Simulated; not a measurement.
# Hf: stress in a strained cell

Aim: deform Hf (equal xx and yy strain of -1 %) and compute stress, forces and field gradients with LAPW, PAW and all-electron datasets made for the crystal.

Method: DFT PBEsol, scalar-relativistic.

### 1 The structure to begin with

Symmetry: Fm-3m, No. 225, cubic system. Conventional cell: a = 4.440 Å, b = 4.440 Å, c = 4.440 Å, α = 90.00°, β = 90.00°, γ = 90.00°. Hf (site symmetry m-3m) is surrounded by 12 Hf at 3.14 Å.

Structure file:

```cif
data_structure
_symmetry_space_group_name_H-M 'Fm-3m'
_symmetry_Int_Tables_number 225
_cell_length_a 4.4400
_cell_length_b 4.4400
_cell_length_c 4.4400
_cell_angle_alpha 90.000
_cell_angle_beta 90.000
_cell_angle_gamma 90.000
_cell_volume 87.53
loop_
_atom_site_label
_atom_site_type_symbol
_atom_site_symmetry_multiplicity
_atom_site_Wyckoff_symbol
_atom_site_fract_x
_atom_site_fract_y
_atom_site_fract_z
_atom_site_occupancy
Hf1 Hf 4 a 0.00000 0.00000 0.00000 1
```

The file gives the conventional cell by its symmetry; the runs use the cell typed in the input.

### 2 The deformed structure

Space group Fm-3m before, I4/mmm after.

### 3 LAPW, all electrons

input.yaml reads:

```yaml
crystal:
  lattice:
    - [0.0, 2.1978, 2.22]
    - [2.1978, 0.0, 2.22]
    - [2.1978, 2.1978, 0.0]
  atoms:
    - { symbol: Hf, position: [0.0, 0.0, 0.0] }
kpoints:
  mp_grid: { grid: [16, 16, 16] }
  band_path:
    path:
      - [0.0, 0.0, 0.0]
      - [0.0, 0.5, 0.5]
      - [0.25, 0.75, 0.5]
      - [0.0, 0.5, 0.0]
      - [0.0, 0.0, 0.0]
      - [0.5, 0.5, 0.0]
      - [0.3725125, 0.6274875, 0.0]
      - [-0.3725125, 0.3725125, 0.0]
      - [0.0, 0.0, 0.0]
    npoints: 5
scf:
  occupations: { method: fermi_dirac, width: 0.03 }
hamiltonian:
  xc: pbesol
  pseudopotentials: { kind: all_electron, lapw: { basis_error: 0.00025 } }
output:
  forces: true
  stress: true
  eigenvalues: true
```

Launch:

```sh
$ dft run input.yaml --threads 1 --pin off --max-ram 3072MiB --backend cpu --events-out ev --progress --plain --runs-dir out
```

What it wrote, cut to the lines that bear on the results:

```text
LAPW: plane waves up to 8.146 Å⁻¹, error target 2.5e-4 eV per atom; small_component_spin mean_spin; Hf in spheres of 1.554 Å, 36 of its electrons in bands, Dirac shells []
[...]
Pseudopotentials: kind: all_electron
Pseudopotential: Hf, LAPW, valence charge 36, Koelling and Harmon's equation, gaussian nucleus
Functional definition: PBEsol
[...]
Crystal: 1 atoms, lattice volume = 21.447 Å³
Basis set: ecut = 252.79316806347273 eV, 181 PW (Γ), exchange–correlation at level 2
Bands: 22, of which v1, the nominal top of the filled ones, is band 18 counted from 1 (17 counted from 0)
Symmetry: 16 space group operations
Space group: I4/mmm (ITA 139), of the structure as read, at distance tolerance 2.8e-5 Å
k-points: 349 of 4096
[...]
SCF iter   1: F=—  HF=-410126.972472 eV  |F-HF|=—  |Δ(HF+E_count)|=         —  Δρ=1.88e-2  dr2=5.35e-2  ethr=1.47e-4  ⟨swp⟩=2.9  Hψ=49083  notcnv=0
[...]
the basis was enlarged: its passes take 354.8 KiB over the memory plan, 1 of 1 planned eigensolver slots
[...]
SCF iter   8: F=-410126.862718 eV  HF=-410126.862718 eV  |F-HF|=1.11e-8  |Δ(HF+E_count)|=   9.92e-8  Δρ=9.41e-6  dr2=1.77e-8  ethr=2.45e-9  ⟨swp⟩=2.0  Hψ=23088  notcnv=0
[...]
NSCF: frozen V_eff on 41 k-points
SCF converged after 8 iterations
Free energy (F): -410126.862718 eV
[...]
E sigma→0 (E₀):  -410126.860101 eV
Entropy (-TS):   -0.005232 eV (-5.232 meV/atom)
Fermi energy:    20.836067 eV
[...]
--- Forces (eV/Å), atoms counted from 1 ---
  atom   1  Hf    -0.00000000     0.00000000     0.00000000
[...]
--- Stress (GPa, compression-positive) ---
        0.554829       0.000000       0.000000
        0.000000       0.554829       0.000000
        0.000000       0.000000       0.456871
  P = ⅓ Tr σ = 0.5222 GPa (5.222 kbar)
--- Band table (eV; the first three rows and the last of 349) ---
  k-point 0: bands = ["-179.9848", "-179.9829", "-179.9727", "-179.9709", "-179.9709", "-40.7517", "-8.9789", "-8.9789", "-8.9781", "9.2776", "9.3041", "9.3045", "9.3045", "9.3864", "9.3870", "9.3870", "13.4845", "22.1468", "22.2688", "22.2688", "25.0747", "25.2537"]
[...]
```

Wall time 27 s (1 thread of Intel Xeon 6975P-C (Granite Rapids), shared host); peak memory 0.7 GiB.

Result: pressure 0.52 GPa; no gap.

### 4 Frozen-core PAW

input.yaml reads:

```yaml
crystal:
  lattice:
    - [0.0, 2.1978, 2.22]
    - [2.1978, 0.0, 2.22]
    - [2.1978, 2.1978, 0.0]
  atoms:
    - { symbol: Hf, position: [0.0, 0.0, 0.0] }
kpoints:
  mp_grid: { grid: [16, 16, 16] }
scf:
  occupations: { method: fermi_dirac, width: 0.03 }
hamiltonian:
  xc: pbesol
  pseudopotentials: { kind: paw }
output:
  forces: true
  stress: true
  eigenvalues: true
  efg: { contact_densities: true }
```

Launch:

```sh
$ dft run input.yaml --threads 1 --pin off --max-ram 3072MiB --backend cpu --events-out ev --progress --plain --runs-dir out
```

What it wrote, cut to the lines that bear on the results:

```text
Hf: output.efg is read without spin–orbit coupling, which moves field gradients at and beside such atoms by some per cent and up to a factor of two; PAW files take it under magnetization.noncollinear and magnetization.spin_orbit
[...]
Pseudopotentials: kind: paw
Pseudopotential: Hf, paw, valence charge 26, recommended cutoff 420 eV (normal)
[... 1 set-up line as earlier in the session ...]
[...]
Crystal: 1 atoms, lattice volume = 21.447 Å³
Basis set: ecut = 420 eV, 411 PW (Γ), exchange–correlation on 48×48×48 points (8 copies of the dense FFT grid, shifted against one another)
Bands: 17, of which v1, the nominal top of the filled ones, is band 13 counted from 1 (12 counted from 0)
[... 2 set-up lines as earlier in the session ...]
k-points: 349 of 4096
[...]
SCF converged after 6 iterations
Free energy (F): -15597.956345 eV
[...]
E sigma→0 (E₀):  -15597.953731 eV
Entropy (-TS):   -0.005227 eV (-5.227 meV/atom)
Fermi energy:    20.502179 eV
[...]
--- Forces (eV/Å), atoms counted from 1 ---
  atom   1  Hf    -0.00000000     0.00000000     0.00000000
[...]
--- Stress (GPa, compression-positive) ---
        0.523131       0.000000       0.000000
        0.000000       0.523131       0.000000
        0.000000       0.000000       0.424916
  P = ⅓ Tr σ = 0.4904 GPa (4.904 kbar)
--- PAW observables at the nuclei: V_zz in 10²¹ V/m², potentials from the cell's mean, atoms counted from 1 ---
  atom   1  Hf V_zz =    -1.311786   η = 0.0000   by run symmetry: allowed
            electrostatic potential = -14184.569810 V   contact ρ = 7519152.870913 e/Å³
--- Band table (eV; the first three rows and the last of 349) ---
  k-point 0: bands = ["-41.0815", "-9.3120", "-9.3120", "-9.3111", "8.9503", "8.9767", "8.9770", "8.9770", "9.0591", "9.0597", "9.0597", "13.1515", "21.8136", "21.9358", "21.9358", "24.7413", "24.9201"]
[...]
```

Run time: 4.3 s. Hardware: 1 thread of Intel Xeon 6975P-C (Granite Rapids), shared host; peak memory 0.51 GiB.

This run gives: pressure 0.49 GPa; no gap; Vzz Hf -1.31 (η = 0.00) (10²¹ V/m²).

### 5 Datasets made for this crystal

Changes to input.yaml since step 4:

```diff
@@ -13,3 +13,3 @@
   xc: pbesol
-  pseudopotentials: { kind: paw }
+  pseudopotentials: { kind: all_electron, datasets: crystal }
 output:
```

Launch:

```sh
$ dft run input.yaml --threads 1 --pin off --max-ram 3072MiB --backend cpu --events-out ev --progress --plain --runs-dir out
```

What it wrote, cut to the lines that bear on the results:

```text
[...]
band count auto-derived: 18 (N_el = 26.0; filled up to band 13; 17 by the electrons, moments and atoms)
Hf: output.efg is read without spin–orbit coupling, which moves field gradients at and beside such atoms by some per cent and up to a factor of two; PAW files take it under magnetization.noncollinear and magnetization.spin_orbit
[...]
[... 1 set-up line as earlier in the session ...]
Pseudopotential: Hf, paw, valence charge 26, recommended cutoff 400 eV (normal), Koelling and Harmon's equation, gaussian nucleus
[... 1 set-up line as earlier in the session ...]
[...]
Crystal: 1 atoms, lattice volume = 21.447 Å³
Basis set: ecut = 400 eV, 395 PW (Γ), exchange–correlation on 48×48×48 points (8 copies of the dense FFT grid, shifted against one another)
Bands: 18, of which v1, the nominal top of the filled ones, is band 13 counted from 1 (12 counted from 0)
[... 1 set-up line as earlier in the session ...]
[...]
Fermi energy:    20.836053 eV
[...]
  The terms above E_closure are by the made datasets' own strengths, without shells solved beside the bands.
--- Forces (eV/Å), atoms counted from 1 ---
  atom   1  Hf     0.00000000     0.00000000     0.00000000
[...]
--- Stress (GPa, compression-positive) ---
        0.554430       0.000000       0.000000
        0.000000       0.554430       0.000000
        0.000000       0.000000       0.456547
  P = ⅓ Tr σ = 0.5218 GPa (5.218 kbar)
--- PAW observables at the nuclei: V_zz in 10²¹ V/m², potentials from the cell's mean, atoms counted from 1 ---
  atom   1  Hf V_zz =    -1.312024   η = 0.0000   by run symmetry: allowed
            electrostatic potential = -14181.882959 V   contact ρ = 7515640.302811 e/Å³
--- Band table (eV; the first three rows and the last of 349) ---
  k-point 0: bands = ["-40.7517", "-8.9789", "-8.9789", "-8.9781", "9.2775", "9.3043", "9.3048", "9.3048", "9.3865", "9.3871", "9.3871", "13.4845", "22.1468", "22.2688", "22.2688", "25.0748"]
[...]
```

It took 21 s on 1 thread of Intel Xeon 6975P-C (Granite Rapids), shared host; peak memory 0.77 GiB.

Result: pressure 0.52 GPa; no gap; Vzz Hf -1.31 (η = 0.00) (10²¹ V/m²).

### 6 Side by side

Stress (GPa, compression positive):

```tsv
method	xx	yy	zz	yz	xz	xy
LAPW	0.55	0.55	0.46	0.00	0.00	0.00
PAW	0.52	0.52	0.42	0.00	0.00	0.00
crystal datasets	0.55	0.55	0.46	0.00	0.00	0.00
```

| method | pressure (GPa) | Vzz Hf (10²¹ V/m²) | SCF cycles, all passes |
| --- | --- | --- | --- |
| LAPW | 0.52 | – | 8 |
| PAW | 0.49 | -1.31 | 6 |
| crystal datasets | 0.52 | -1.31 | 9 |

### 7 Summary of results

| quantity | value |
| --- | --- |
| pressure | LAPW 0.52, PAW 0.49, crystal datasets 0.52 GPa |
| largest shear or deviatoric stress (LAPW) | 0.07 GPa |

In words: The largest part of the stress beyond the pressure is 0.07 GPa in size, in the zz component. No run of the undeformed cell stands beside it, so the pressure holds what the given cell had before the change. PAW: stress within 0.03 GPa of LAPW. Crystal datasets: stress within 0.01 GPa of LAPW. Spin-orbit coupling is left out, though the cell holds Hf; in elements this heavy it can shift bands and gaps by tenths of an eV.
